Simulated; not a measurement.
**Ionisation energy and size from Tb to Lu**

Aim: how ionisation energy and size change along these elements, and how far this level of theory lands from NIST. Each species and its ion are run in their NIST ground configurations.

Method: Dirac Kohn-Sham, BLYP, spin-unpolarised, spherical densities, point nucleus; open shells fill j = l - 1/2 first. Code: a radial shooting solver on a logarithmic mesh, Libxc functionals.

## Step 1: What is computed

* species: Tb, Dy, Ho, Er, Tm, Yb, Lu
* runs: 14, each species and its next ion

## Step 2: Tb, [Xe] 4f9 6s2

The run's settings:

```text
Z 65
configuration [Xe] 4f9 6s2
relativity Dirac
functional b88,lyp
spin unpolarised
j_filling energy
nucleus point
c 137.035999084
```

Launch:

```console
> python run_ks.py task.json out
```

This one command runs every case of the session in turn.

## Step 3: Tb⁺, [Xe] 4f9 6s1

Changes since step 2:

```diff
@@ -1,3 +1,3 @@
 Z 65
-configuration [Xe] 4f9 6s2
+configuration [Xe] 4f9 6s1
 relativity Dirac
```

## Step 4: Dy, [Xe] 4f10 6s2

Changes since step 3:

```diff
@@ -1,3 +1,3 @@
-Z 65
-configuration [Xe] 4f9 6s1
+Z 66
+configuration [Xe] 4f10 6s2
 relativity Dirac
```

## Step 5: Dy⁺, [Xe] 4f10 6s1

Changes since step 4:

```diff
@@ -1,3 +1,3 @@
 Z 66
-configuration [Xe] 4f10 6s2
+configuration [Xe] 4f10 6s1
 relativity Dirac
```

## Step 6: Ho, [Xe] 4f11 6s2

Changes since step 5:

```diff
@@ -1,3 +1,3 @@
-Z 66
-configuration [Xe] 4f10 6s1
+Z 67
+configuration [Xe] 4f11 6s2
 relativity Dirac
```

## Step 7: Ho⁺, [Xe] 4f11 6s1

Changes since step 6:

```diff
@@ -1,3 +1,3 @@
 Z 67
-configuration [Xe] 4f11 6s2
+configuration [Xe] 4f11 6s1
 relativity Dirac
```

## Step 8: Er, [Xe] 4f12 6s2

Changes since step 7:

```diff
@@ -1,3 +1,3 @@
-Z 67
-configuration [Xe] 4f11 6s1
+Z 68
+configuration [Xe] 4f12 6s2
 relativity Dirac
```

## Step 9: Er⁺, [Xe] 4f12 6s1

Changes since step 8:

```diff
@@ -1,3 +1,3 @@
 Z 68
-configuration [Xe] 4f12 6s2
+configuration [Xe] 4f12 6s1
 relativity Dirac
```

## Step 10: Tm, [Xe] 4f13 6s2

Changes since step 9:

```diff
@@ -1,3 +1,3 @@
-Z 68
-configuration [Xe] 4f12 6s1
+Z 69
+configuration [Xe] 4f13 6s2
 relativity Dirac
```

## Step 11: Tm⁺, [Xe] 4f13 6s1

Changes since step 10:

```diff
@@ -1,3 +1,3 @@
 Z 69
-configuration [Xe] 4f13 6s2
+configuration [Xe] 4f13 6s1
 relativity Dirac
```

## Step 12: Yb, [Xe] 4f14 6s2

Changes since step 11:

```diff
@@ -1,3 +1,3 @@
-Z 69
-configuration [Xe] 4f13 6s1
+Z 70
+configuration [Xe] 4f14 6s2
 relativity Dirac
```

## Step 13: Yb⁺, [Xe] 4f14 6s1

Changes since step 12:

```diff
@@ -1,3 +1,3 @@
 Z 70
-configuration [Xe] 4f14 6s2
+configuration [Xe] 4f14 6s1
 relativity Dirac
```

## Step 14: Lu, [Xe] 4f14 5d1 6s2

Changes since step 13:

```diff
@@ -1,3 +1,3 @@
-Z 70
-configuration [Xe] 4f14 6s1
+Z 71
+configuration [Xe] 4f14 5d1 6s2
 relativity Dirac
```

## Step 15: Lu⁺, [Xe] 4f14 6s2

Changes since step 14:

```diff
@@ -1,3 +1,3 @@
 Z 71
-configuration [Xe] 4f14 5d1 6s2
+configuration [Xe] 4f14 6s2
 relativity Dirac
```

Q: Predict the outcome of this session. Wanted: for each run, species; configuration; Δ-SCF; NIST; −ε(HOMO); its level; widest level; its <r>.

As calculated:

```csv
species,configuration,Δ-SCF (eV),NIST (eV),−ε(HOMO) (eV),its level,widest level,its <r> (bohr)
Tb,[Xe] 4f9 6s2,6.115,5.864 (exp.),2.319,4f7/2,6s1/2,4.15
Dy,[Xe] 4f10 6s2,6.193,5.939 (exp.),2.384,4f7/2,6s1/2,4.10
Ho,[Xe] 4f11 6s2,6.271,6.022 (exp.),2.403,4f7/2,6s1/2,4.05
Er,[Xe] 4f12 6s2,6.349,6.108 (exp.),2.381,4f7/2,6s1/2,4.00
Tm,[Xe] 4f13 6s2,6.428,6.184 (exp.),2.321,4f7/2,6s1/2,3.95
Yb,[Xe] 4f14 6s2,6.509,6.254 (exp.),2.228,4f7/2,6s1/2,3.91
Lu,[Xe] 4f14 5d1 6s2,5.341,5.426 (exp.),1.741,5d3/2,6s1/2,3.65
```

What this shows: Reference values: NIST Atomic Spectra Database (exp. measured, semi-emp. semi-empirical, theory a theoretical value adopted there). By these runs, which need not match the measured order, Yb holds its electron most tightly (6.509 eV) and Lu least (5.341 eV); the widest outer orbital is the 6s1/2 of Tb. The Δ-SCF values miss the measured or semi-empirical entries by +3.3 % in the signed mean; the largest miss is +4.3 % (Tb). For Tb, Dy, Ho, Er, Tm, Yb, Lu the highest level isn't the widest one, so −ε(HOMO) and <r> belong to different orbitals, and Δ-SCF follows the ion's typed configuration. Spin polarisation and multiplet splitting are left out, so open shells lie too high by an amount that depends on their filling.

**Sources of the measured values.**

NIST Atomic Spectra Database reports: ionisation energy of Tb 5.8638 ± 0.0006 eV; ionisation energy of Dy 5.93906 eV; ionisation energy of Ho 6.0215 eV; ionisation energy of Er 6.1077 ± 0.001 eV; ionisation energy of Tm 6.1844 eV; ionisation energy of Yb 6.25416 eV; ionisation energy of Lu 5.42587 eV.

Time and hardware: 14 timed runs behind this took 0.18 to 0.44 s of wall time each (median 0.2 s), on one thread (processor not recorded).
